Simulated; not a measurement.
# SiBCl₅: a spread of methods and bases

How do the results and run time of SiBCl₅ respond when the settings are drawn wide?

Computed with an electronic-structure code, Gaussian basis. Level: the settings change from run to run.

## (1) The relaxed structure

The structure was relaxed beforehand with PBE0-D4 in a triple-zeta def2 set.

SMILES `ClB(Cl)[Si](Cl)(Cl)Cl`, 7 atoms, charge 0, spin multiplicity 1.

Atoms are counted from 1 here; the program's logs count them from 0.

Bond lengths: Cl1–B2 1.734 Å, B2–Cl3 1.731 Å, B2–Si4 2.017 Å, Si4–Cl5 2.039 Å, Si4–Cl6 2.038 Å, Si4–Cl7 2.034 Å. Angles: Cl1–B2–Cl3 120.6°, Cl1–B2–Si4 118.2°, Cl3–B2–Si4 121.2°, B2–Si4–Cl5 108.7°, B2–Si4–Cl6 109.4°, B2–Si4–Cl7 112.2°, Cl5–Si4–Cl6 109.0°, Cl5–Si4–Cl7 108.8°, Cl6–Si4–Cl7 108.8°.

Coordinates:

```
Cl    0.2806    1.6339    1.8943
B     0.2073    1.1574    0.2287
Cl    0.3968    2.3291   -1.0314
Si   -0.1164   -0.7882   -0.1927
Cl   -1.9508   -1.3161    0.5236
Cl    1.3059   -1.9242    0.7237
Cl   -0.0622   -1.1598   -2.1920
```

## (2) CCSD/STO-3G

This run has charge +1, multiplicity 2, the search for lower states set to full.

in.yaml

```yaml
crystal:
  periodic: [false, false, false]
  atoms:
    - {symbol: Cl, position_ang: [0.280552, 1.633888, 1.894347]}
    - {symbol: B, position_ang: [0.207341, 1.157428, 0.228746]}
    - {symbol: Cl, position_ang: [0.396833, 2.329072, -1.031411]}
    - {symbol: Si, position_ang: [-0.116365, -0.788197, -0.192724]}
    - {symbol: Cl, position_ang: [-1.950782, -1.316052, 0.523648]}
    - {symbol: Cl, position_ang: [1.305870, -1.924198, 0.723730]}
    - {symbol: Cl, position_ang: [-0.062250, -1.159842, -2.192036]}
basis:
  gaussian: {orbitals: STO-3G}
total_charge: 1
magnetization: {spin_polarized: true, initial_magnetization: 1}
hamiltonian: {xc: {name: HF}}
correlation: {method: ccsd}
scf: {lower_state_search: full}
```

The run is started by

```console
dft run in.yaml --threads 4 --pin off --events-out ev --progress --plain --max-ram 11315MiB
```

Output:

```text
Functional definition: HF
  name "HF"
  cite "Fock, Z. Phys. 61, 126 (1930) doi:10.1007/BF01340294"
  parent pbe
  exchange = exact_x
  correlation = 0
654 factors; integrals over basis functions are off by at most 5.8e-5 eV
mean field evaluation 1: about -70270.4193 eV, gradient 3.2e1 eV
mean field evaluation 2: about -70270.4874 eV, gradient 3.2e1 eV
mean field evaluation 4: about -70280.0152 eV, gradient 1.8e0 eV
mean field evaluation 8: about -70280.0662 eV, gradient 2.3e-2 eV
mean field evaluation 16: about -70279.9614 eV, gradient 6.3e-1 eV
mean field evaluation 32: about -70280.0429 eV, gradient 5.8e-1 eV
mean field evaluation 64: about -70279.2459 eV, gradient 2.0e0 eV
mean field evaluation 96: about -70279.6160 eV, gradient 9.1e-3 eV
mean field evaluation 128: about -70278.9740 eV, gradient 3.8e-1 eV
mean field evaluation 160: about -70279.8792 eV, gradient 2.6e-1 eV
mean field evaluation 192: about -70278.6132 eV, gradient 1.4e0 eV
mean field evaluation 224: about -70278.6532 eV, gradient 8.5e-1 eV
mean field evaluation 256: about -70274.1160 eV, gradient 5.2e-1 eV
mean field evaluation 288: about -70278.1157 eV, gradient 1.1e1 eV
mean field -70280.06620792 eV, -2582.7447956013 hartree, gradient 2.9e-6 eV, S^2 0.766028; 14 other end points of the search recorded, 0 dependent functions left out
determinant -70280.06620792 eV, -2582.7447956013 hartree, with singles and doubles -70284.26633161 eV, -2582.8991472998 hartree
determinant -70279.61473138 eV, -2582.7282041446 hartree, with singles and doubles -70283.21470015 eV, -2582.8605005564 hartree
determinant -70279.30393335 eV, -2582.7167825273 hartree, with singles and doubles -70283.25503642 eV, -2582.8619828872 hartree
determinant -70279.00747299 eV, -2582.7058878103 hartree, with singles and doubles -70283.18005064 eV, -2582.8592272105 hartree
determinant -70278.86764206 eV, -2582.7007491184 hartree, with singles and doubles -70283.22434747 eV, -2582.8608550890 hartree
determinant -70278.82060644 eV, -2582.6990205910 hartree, with singles and doubles -70283.07245909 eV, -2582.8552732941 hartree
determinant -70278.59683525 eV, -2582.6907971516 hartree, with singles and doubles -70282.51344710 eV, -2582.8347299823 hartree
31 core orbitals not correlated: weight in the atoms' cores, before any rotation towards them, 0.999 or more for the frozen orbitals, at most 0.000 for the correlated occupied ones
reference -70280.06620792 eV, -2582.7447956013 hartree; 21, 20 occupied and 7, 8 virtual orbitals, 654 factors
second order -3.59021791 eV of doubles, -0.00000000 eV of singles
cycle   1  -4.20010226 eV  change    2.1e-5 eV  update   1.9e-3
cycle   2  -4.20000062 eV  change    1.0e-4 eV  update   1.4e-3
cycle   3  -4.20001383 eV  change   -1.3e-5 eV  update   9.4e-4
cycle   4  -4.20015089 eV  change   -1.4e-4 eV  update   2.2e-4
cycle   5  -4.20039507 eV  change   -2.4e-4 eV  update   1.0e-4
cycle   6  -4.20049633 eV  change   -1.0e-4 eV  update   5.5e-5
cycle   7  -4.20047754 eV  change    1.9e-5 eV  update   3.7e-5
Total energy: -70284.26668546 eV, -2582.8991603036 hartree
```

It took 12 s on 4 threads of Arm Neoverse V1, shared host.

⟨S²⟩ 0.766, T1 0.016.

## (3) PBE0/def2-mTZVPP

Set apart from the defaults: multiplicity 3, restricted open-shell orbitals, coordinates scaled by 1.25, D3(BJ) with three-body dispersion.

in.yaml

```yaml
crystal:
  periodic: [false, false, false]
  atoms:
    - {symbol: Cl, position_ang: [0.350690, 2.042359, 2.367934]}
    - {symbol: B, position_ang: [0.259176, 1.446785, 0.285932]}
    - {symbol: Cl, position_ang: [0.496042, 2.911340, -1.289263]}
    - {symbol: Si, position_ang: [-0.145456, -0.985246, -0.240905]}
    - {symbol: Cl, position_ang: [-2.438477, -1.645065, 0.654560]}
    - {symbol: Cl, position_ang: [1.632338, -2.405247, 0.904663]}
    - {symbol: Cl, position_ang: [-0.077813, -1.449803, -2.740045]}
basis:
  gaussian: {orbitals: def2-mTZVPP}
magnetization: {spin_polarized: false, initial_magnetization: 2}
hamiltonian: {xc: {name: PBE0}, dispersion: d3bjatm}
```

Same command.

Output:

```text
Functional definition: PBE0
  name "PBE0"
  cite "Adamo & Barone, J. Chem. Phys. 110, 6158 (1999) doi:10.1063/1.478522"
  cite "Perdew, Burke & Ernzerhof, Phys. Rev. Lett. 77, 3865 (1996) doi:10.1103/PhysRevLett.77.3865"
  parent pbe
  parameter a = 0.25
  parameter kappa = 0.804
  parameter beta = 0.06672455060314922
  exchange = (1 - a)*pbe_x(kappa = kappa, mu = beta*pi^2/3) + a*exact_x
  correlation = pbe_c(beta = beta)
1626 factors; integrals over basis functions are off by at most 5.6e-4 eV
mean field evaluation 1: about -71137.2525 eV, gradient 3.0e1 eV
mean field evaluation 2: about -71137.2626 eV, gradient 3.0e1 eV
mean field evaluation 4: about -71139.4587 eV, gradient 1.7e1 eV
mean field evaluation 8: about -71139.5492 eV, gradient 1.6e1 eV
mean field evaluation 16: about -71140.8920 eV, gradient 5.9e-3 eV
mean field evaluation 32: about -71038.7483 eV, gradient 2.4e2 eV
mean field evaluation 64: about -71140.8137 eV, gradient 4.1e-1 eV
mean field evaluation 96: about -71140.8770 eV, gradient 5.8e-1 eV
mean field evaluation 128: about -71140.7067 eV, gradient 2.0e0 eV
mean field -71140.89198355 eV, -2614.3795593670 hartree, gradient 5.4e-6 eV, S^2 2.000000; 12 other end points of the search recorded, 0 dependent functions left out
reference -71140.89202314 eV, -2614.3795608218 hartree; 53, 51 occupied and 128, 130 virtual orbitals, 1626 factors
Total energy: -71141.17351726 eV, -2614.3899055398 hartree
```

Run time: 56 s. Hardware: 4 threads of Arm Neoverse V1, shared host; peak memory 0.81 GiB.

## (4) SVWN5/def2-mTZVPP

This run has relativity set to none.

in.yaml

```yaml
crystal:
  periodic: [false, false, false]
  atoms:
    - {symbol: Cl, position_ang: [0.280552, 1.633888, 1.894347]}
    - {symbol: B, position_ang: [0.207341, 1.157428, 0.228746]}
    - {symbol: Cl, position_ang: [0.396833, 2.329072, -1.031411]}
    - {symbol: Si, position_ang: [-0.116365, -0.788197, -0.192724]}
    - {symbol: Cl, position_ang: [-1.950782, -1.316052, 0.523648]}
    - {symbol: Cl, position_ang: [1.305870, -1.924198, 0.723730]}
    - {symbol: Cl, position_ang: [-0.062250, -1.159842, -2.192036]}
basis:
  gaussian: {orbitals: def2-mTZVPP}
hamiltonian: {xc: {name: SVWN5}, pseudopotentials: {relativity: none}}
```

The command is unchanged.

Output:

```text
Functional definition: SVWN5
  name "SVWN5"
  cite "Dirac, Proc. Camb. Phil. Soc. 26, 376 (1930) doi:10.1017/S0305004100016108"
  cite "Slater, Phys. Rev. 81, 385 (1951) doi:10.1103/PhysRev.81.385"
  cite "Vosko, Wilk & Nusair, Can. J. Phys. 58, 1200 (1980) doi:10.1139/p80-159"
  exchange = slater_x
  correlation = vwn5_c
1728 factors; their error is unknown
mean field evaluation 1: about -70933.0862 eV, gradient 3.0e1 eV
mean field evaluation 2: about -70928.9209 eV, gradient 4.8e1 eV
mean field evaluation 4: about -70935.5542 eV, gradient 2.1e0 eV
mean field evaluation 8: about -70935.5629 eV, gradient 3.4e-2 eV
mean field evaluation 16: about -70935.5453 eV, gradient 2.7e-5 eV
mean field -70935.54529164 eV, -2606.8332076283 hartree, gradient 2.7e-5 eV, S^2 0.000000; 0 other end points of the search recorded, 0 dependent functions left out
reference -70935.54533281 eV, -2606.8332091412 hartree; 52, 52 occupied and 129, 129 virtual orbitals, 1728 factors
Total energy: -70935.54533281 eV, -2606.8332091412 hartree
```

Wall time 1.2 s (4 threads of Arm Neoverse V1, shared host); peak memory 0.3 GiB.

## (5) SVWN5/6-31++G**

Set apart from the defaults: charge -1, multiplicity 2.

in.yaml, as its differences from that of step 4:

```diff
@@ -11,3 +11,6 @@
 basis:
-  gaussian: {orbitals: def2-mTZVPP}
-hamiltonian: {xc: {name: SVWN5}, pseudopotentials: {relativity: none}}
+  gaussian: {orbitals: "6-31++G**"}
+total_charge: -1
+magnetization: {spin_polarized: true, initial_magnetization: 1}
+hamiltonian: {xc: {name: SVWN5}}
+output: {forces: true}
```

The command is unchanged.

Output:

```text
Functional definition: SVWN5
  name "SVWN5"
  cite "Dirac, Proc. Camb. Phil. Soc. 26, 376 (1930) doi:10.1017/S0305004100016108"
  cite "Slater, Phys. Rev. 81, 385 (1951) doi:10.1103/PhysRev.81.385"
  cite "Vosko, Wilk & Nusair, Can. J. Phys. 58, 1200 (1980) doi:10.1139/p80-159"
  exchange = slater_x
  correlation = vwn5_c
1604 factors; their error is unknown
mean field evaluation 1: about -70929.1088 eV, gradient 2.3e1 eV
mean field evaluation 2: about -70915.5278 eV, gradient 4.6e1 eV
mean field evaluation 4: about -70932.2313 eV, gradient 3.5e0 eV
mean field evaluation 8: about -70932.2988 eV, gradient 1.2e-1 eV
mean field evaluation 16: about -70932.2493 eV, gradient 1.9e-4 eV
mean field -70932.24931300 eV, -2606.7120826473 hartree, gradient 2.9e-5 eV, S^2 0.751746; 3 other end points of the search recorded, 0 dependent functions left out
the calculation of the forces begins
reference -70932.24936873 eV, -2606.7120846953 hartree; 53, 52 occupied and 104, 105 virtual orbitals, 1604 factors
Total energy: -70932.24936873 eV, -2606.7120846953 hartree
Atom 0 at     0.280552     1.633888     1.894347 Å, force     0.065115     0.461637     1.490787 eV/Å
Atom 1 at     0.207341     1.157428     0.228746 Å, force    -0.381922    -2.745317    -0.850995 eV/Å
Atom 2 at     0.396833     2.329072    -1.031411 Å, force     0.185921     1.172926    -1.145852 eV/Å
Atom 3 at    -0.116365    -0.788197    -0.192724 Å, force     0.704880     3.825752     0.493816 eV/Å
Atom 4 at    -1.950782    -1.316052     0.523648 Å, force    -1.057261    -1.007561     0.416041 eV/Å
Atom 5 at     1.305870    -1.924198     0.723730 Å, force     0.537165    -1.235486     0.525175 eV/Å
Atom 6 at    -0.062250    -1.159842    -2.192036 Å, force    -0.053898    -0.471951    -0.928972 eV/Å
Dipole moment:    -0.063206    -0.394024    -0.108029 e Å
```

It took 3.7 s on 4 threads of Arm Neoverse V1, shared host; peak memory 0.33 GiB.

Largest force 3.921 eV/Å, ⟨S²⟩ 0.752.

## (6) wB97M-V/STO-3G

Set apart from the defaults: atoms shaken by 0.08 Å.

in.yaml

```yaml
crystal:
  periodic: [false, false, false]
  atoms:
    - {symbol: Cl, position_ang: [0.209542, 1.564753, 1.831986]}
    - {symbol: B, position_ang: [0.117606, 1.151371, 0.130583]}
    - {symbol: Cl, position_ang: [0.347654, 2.301291, -1.217578]}
    - {symbol: Si, position_ang: [-0.081138, -0.825505, -0.230156]}
    - {symbol: Cl, position_ang: [-2.015809, -1.285249, 0.430387]}
    - {symbol: Cl, position_ang: [1.400878, -1.922764, 0.820325]}
    - {symbol: Cl, position_ang: [-0.085236, -1.185074, -2.283881]}
basis:
  gaussian: {orbitals: STO-3G}
hamiltonian: {xc: {name: wB97M-V}}
output: {forces: true}
```

Launched as before.

Output:

```text
Functional definition: wB97M-V
  name "wB97M-V"
  cite "Mardirossian & Head-Gordon, J. Chem. Phys. 144, 214110 (2016) doi:10.1063/1.4952647"
  cite "Becke, J. Chem. Phys. 107, 8554 (1997) doi:10.1063/1.475007"
  cite "Vydrov & Van Voorhis, J. Chem. Phys. 133, 244103 (2010) doi:10.1063/1.3521275"
  # Of w^i u^j: cxij and so on, Table III.
  parameter omega = 0.3/bohr
  parameter cx = 0.15
  parameter cx01 = 1.007
  parameter cx10 = 0.259
  parameter css00 = 0.443
  parameter css04 = -1.437
  parameter css10 = -4.535
  parameter css20 = -3.390
  parameter css43 = 4.278
  parameter cos00 = 1.000
  parameter cos10 = 1.358
  parameter cos20 = 2.924
  parameter cos21 = -8.812
  parameter cos60 = -1.390
  parameter cos61 = 9.142
  parameter b = 6.0
  parameter c = 0.01
  gx(w, u) = 1 - cx + cx01*u + cx10*w
  gss(w, u) = css00 + css04*u^4 + css10*w + css20*w^2 + css43*w^4*u^3
  gos(w, u) = cos00 + cos10*w + (cos20 + cos21*u)*w^2 + (cos60 + cos61*u)*w^6
  exchange = spin_sum(e_x_unif_sr(omega)*gx(b97_w, b97_u_x)) + cx*exact_x_sr(omega) + exact_x_lr(omega)
  correlation = spin_sum(e_c_pw_mod_same_spin*gss(b97_w, b97_u_same))
      + integral(e_c_pw_mod_opposite_spin*gos(b97_w_opposite, b97_u_opposite)) + vv10(b, c)
653 factors; integrals over basis functions are off by at most 6.8e-5 eV
214 factors; integrals over basis functions are off by at most 5.6e-7 eV
mean field evaluation 1: about -70391.2062 eV, gradient 4.1e1 eV
mean field evaluation 2: about -70395.2354 eV, gradient 3.7e1 eV
mean field evaluation 4: about -70399.7211 eV, gradient 9.5e-1 eV
mean field evaluation 8: about -70399.7288 eV, gradient 3.7e-3 eV
mean field -70399.72882135 eV, -2587.1423155346 hartree, gradient 5.8e-5 eV, S^2 0.000000; 0 other end points of the search recorded, 0 dependent functions left out
the calculation of the forces begins
reference -70399.72884597 eV, -2587.1423164392 hartree; 52, 52 occupied and 7, 7 virtual orbitals, 653 factors
Total energy: -70399.72884597 eV, -2587.1423164392 hartree
Atom 0 at     0.209542     1.564753     1.831986 Å, force    -0.069599     0.478024     0.068083 eV/Å
Atom 1 at     0.117606     1.151371     0.130583 Å, force     0.557212    -0.570146    -0.774836 eV/Å
Atom 2 at     0.347654     2.301291    -1.217578 Å, force    -0.229777    -0.412286     0.853025 eV/Å
Atom 3 at    -0.081138    -0.825505    -0.230156 Å, force    -0.025203     0.587276     0.195494 eV/Å
Atom 4 at    -2.015809    -1.285249     0.430387 Å, force     0.200600    -0.221425     0.117489 eV/Å
Atom 5 at     1.400878    -1.922764     0.820325 Å, force    -0.677245     0.338573    -0.539555 eV/Å
Atom 6 at    -0.085236    -1.185074    -2.283881 Å, force     0.244013    -0.200016     0.080301 eV/Å
Dipole moment:     0.099029     0.310935     0.073143 e Å
```

It took 4.2 s on 4 threads of Arm Neoverse V1, shared host; peak memory 0.26 GiB.

Largest force 1.112 eV/Å, dipole 1.61 D.

## (7) BLYP/def2-SVP

This run has unrestricted orbitals, a grid of angular degree 23, relativity set to none.

in.yaml

```yaml
crystal:
  periodic: [false, false, false]
  atoms:
    - {symbol: Cl, position_ang: [0.280552, 1.633888, 1.894347]}
    - {symbol: B, position_ang: [0.207341, 1.157428, 0.228746]}
    - {symbol: Cl, position_ang: [0.396833, 2.329072, -1.031411]}
    - {symbol: Si, position_ang: [-0.116365, -0.788197, -0.192724]}
    - {symbol: Cl, position_ang: [-1.950782, -1.316052, 0.523648]}
    - {symbol: Cl, position_ang: [1.305870, -1.924198, 0.723730]}
    - {symbol: Cl, position_ang: [-0.062250, -1.159842, -2.192036]}
basis:
  gaussian: {orbitals: def2-SVP, final_grid: {core_spheres: 8, valence_spheres: 7, degree: 23}}
magnetization: {spin_polarized: true, initial_magnetization: 0}
hamiltonian: {xc: {name: BLYP}, pseudopotentials: {relativity: none}}
output: {forces: true}
```

Same command.

Output:

```text
Functional definition: BLYP
  name "BLYP"
  cite "Becke, Phys. Rev. A 38, 3098 (1988) doi:10.1103/PhysRevA.38.3098"
  cite "Lee, Yang & Parr, Phys. Rev. B 37, 785 (1988) doi:10.1103/PhysRevB.37.785"
  parameter beta = 0.0042
  parameter a = 0.04918
  parameter b = 0.132
  parameter c = 0.2533
  parameter d = 0.349
  exchange = b88_x(beta = beta)
  correlation = lyp_c(a = a, b = b, c = c, d = d)
1325 factors; their error is unknown
mean field evaluation 1: about -71148.0969 eV, gradient 1.6e1 eV
mean field evaluation 2: about -71146.9398 eV, gradient 2.1e1 eV
mean field evaluation 4: about -71149.5475 eV, gradient 1.0e0 eV
mean field evaluation 8: about -71149.4602 eV, gradient 1.0e-2 eV
mean field -71149.46015159 eV, -2614.6944337346 hartree, gradient 2.2e-5 eV, S^2 0.000000; 0 other end points of the search recorded, 0 dependent functions left out
the calculation of the forces begins
reference -71149.46048202 eV, -2614.6944458777 hartree; 52, 52 occupied and 70, 70 virtual orbitals, 1325 factors
Total energy: -71149.46048202 eV, -2614.6944458777 hartree
Atom 0 at     0.280552     1.633888     1.894347 Å, force     0.036953     0.250575     0.740634 eV/Å
Atom 1 at     0.207341     1.157428     0.228746 Å, force    -0.070817    -0.498974    -0.123022 eV/Å
Atom 2 at     0.396833     2.329072    -1.031411 Å, force     0.085334     0.548113    -0.545363 eV/Å
Atom 3 at    -0.116365    -0.788197    -0.192724 Å, force     0.134074     0.773546     0.134755 eV/Å
Atom 4 at    -1.950782    -1.316052     0.523648 Å, force    -0.946444    -0.277029     0.362426 eV/Å
Atom 5 at     1.305870    -1.924198     0.723730 Å, force     0.734017    -0.592672     0.466358 eV/Å
Atom 6 at    -0.062250    -1.159842    -2.192036 Å, force     0.026883    -0.203559    -1.035788 eV/Å
Dipole moment:     0.042895     0.237827     0.033526 e Å
```

It took 1.4 s on 4 threads of Arm Neoverse V1, shared host.

Largest force 1.056 eV/Å, dipole 1.17 D, ⟨S²⟩ 0.000.

## (8) PBE0-DH/ANO-RCC-VTZP

Set apart from the defaults: density fitting with def2-universal-jkfit, the search for lower states set to light.

in.yaml, as its differences from that of step 7:

```diff
@@ -11,5 +11,5 @@
 basis:
-  gaussian: {orbitals: def2-SVP, final_grid: {core_spheres: 8, valence_spheres: 7, degree: 23}}
-magnetization: {spin_polarized: true, initial_magnetization: 0}
-hamiltonian: {xc: {name: BLYP}, pseudopotentials: {relativity: none}}
+  gaussian: {orbitals: ANO-RCC-VTZP, fitting: {mean_field: def2-universal-jkfit}}
+hamiltonian: {xc: {name: PBE0-DH}}
+scf: {lower_state_search: light}
 output: {forces: true}
```

Launched as before.

Output:

```text
Functional definition: PBE0-DH
  name "PBE0-DH"
  cite "Brémond & Adamo, J. Chem. Phys. 135, 024106 (2011) doi:10.1063/1.3604569"
  cite "Perdew, Burke & Ernzerhof, Phys. Rev. Lett. 77, 3865 (1996) doi:10.1103/PhysRevLett.77.3865"
  parameter a = 1/2
  parameter c = 1/8
  exchange = (1 - a)*pbe_x + a*exact_x
  correlation = (1 - c)*pbe_c + c*(mp2_os + mp2_ss)
843 factors; integrals over basis functions are off by at most 9.2e-1 eV
mean field evaluation 1: about -71353.8705 eV, gradient 1.6e1 eV
mean field evaluation 2: about -71353.8714 eV, gradient 1.6e1 eV
mean field evaluation 4: about -71354.5809 eV, gradient 3.2e0 eV
mean field evaluation 8: about -71354.6114 eV, gradient 9.2e-3 eV
mean field evaluation 16: about -71354.6113 eV, gradient 3.1e-6 eV
mean field -71354.61129076 eV, -2622.2335990428 hartree, gradient 3.1e-6 eV, S^2 0.000000; 0 other end points of the search recorded, 0 dependent functions left out
31 core orbitals not correlated: weight in the atoms' cores, before any rotation towards them, 1.000 or more for the frozen orbitals, at most 0.000 for the correlated occupied ones
reference -71354.61132443 eV, -2622.2336002801 hartree; 21, 21 occupied and 182, 182 virtual orbitals, 843 factors
second order -38.69568857 eV of doubles, -0.00000000 eV of singles
the calculation of the forces begins
Total energy: -71359.44828550 eV, -2622.4113553208 hartree
Relativity: scalar
Atom 0 at     0.280552     1.633888     1.894347 Å, force    -0.001785    -0.013077    -0.093205 eV/Å
Atom 1 at     0.207341     1.157428     0.228746 Å, force     0.011361     0.065884     0.013341 eV/Å
Atom 2 at     0.396833     2.329072    -1.031411 Å, force    -0.008583    -0.054232     0.075649 eV/Å
Atom 3 at    -0.116365    -0.788197    -0.192724 Å, force    -0.011106    -0.051669    -0.003016 eV/Å
Atom 4 at    -1.950782    -1.316052     0.523648 Å, force     0.078617     0.009225    -0.035572 eV/Å
Atom 5 at     1.305870    -1.924198     0.723730 Å, force    -0.064831     0.037120    -0.044739 eV/Å
Atom 6 at    -0.062250    -1.159842    -2.192036 Å, force    -0.003673     0.006750     0.087542 eV/Å
Dipole moment:     0.036218     0.193830     0.025661 e Å
```

It took 24 s on 4 threads of Arm Neoverse V1, shared host; peak memory 0.89 GiB.

Largest force 0.094 eV/Å, dipole 0.96 D.

(Continued in part 2 of 2.)
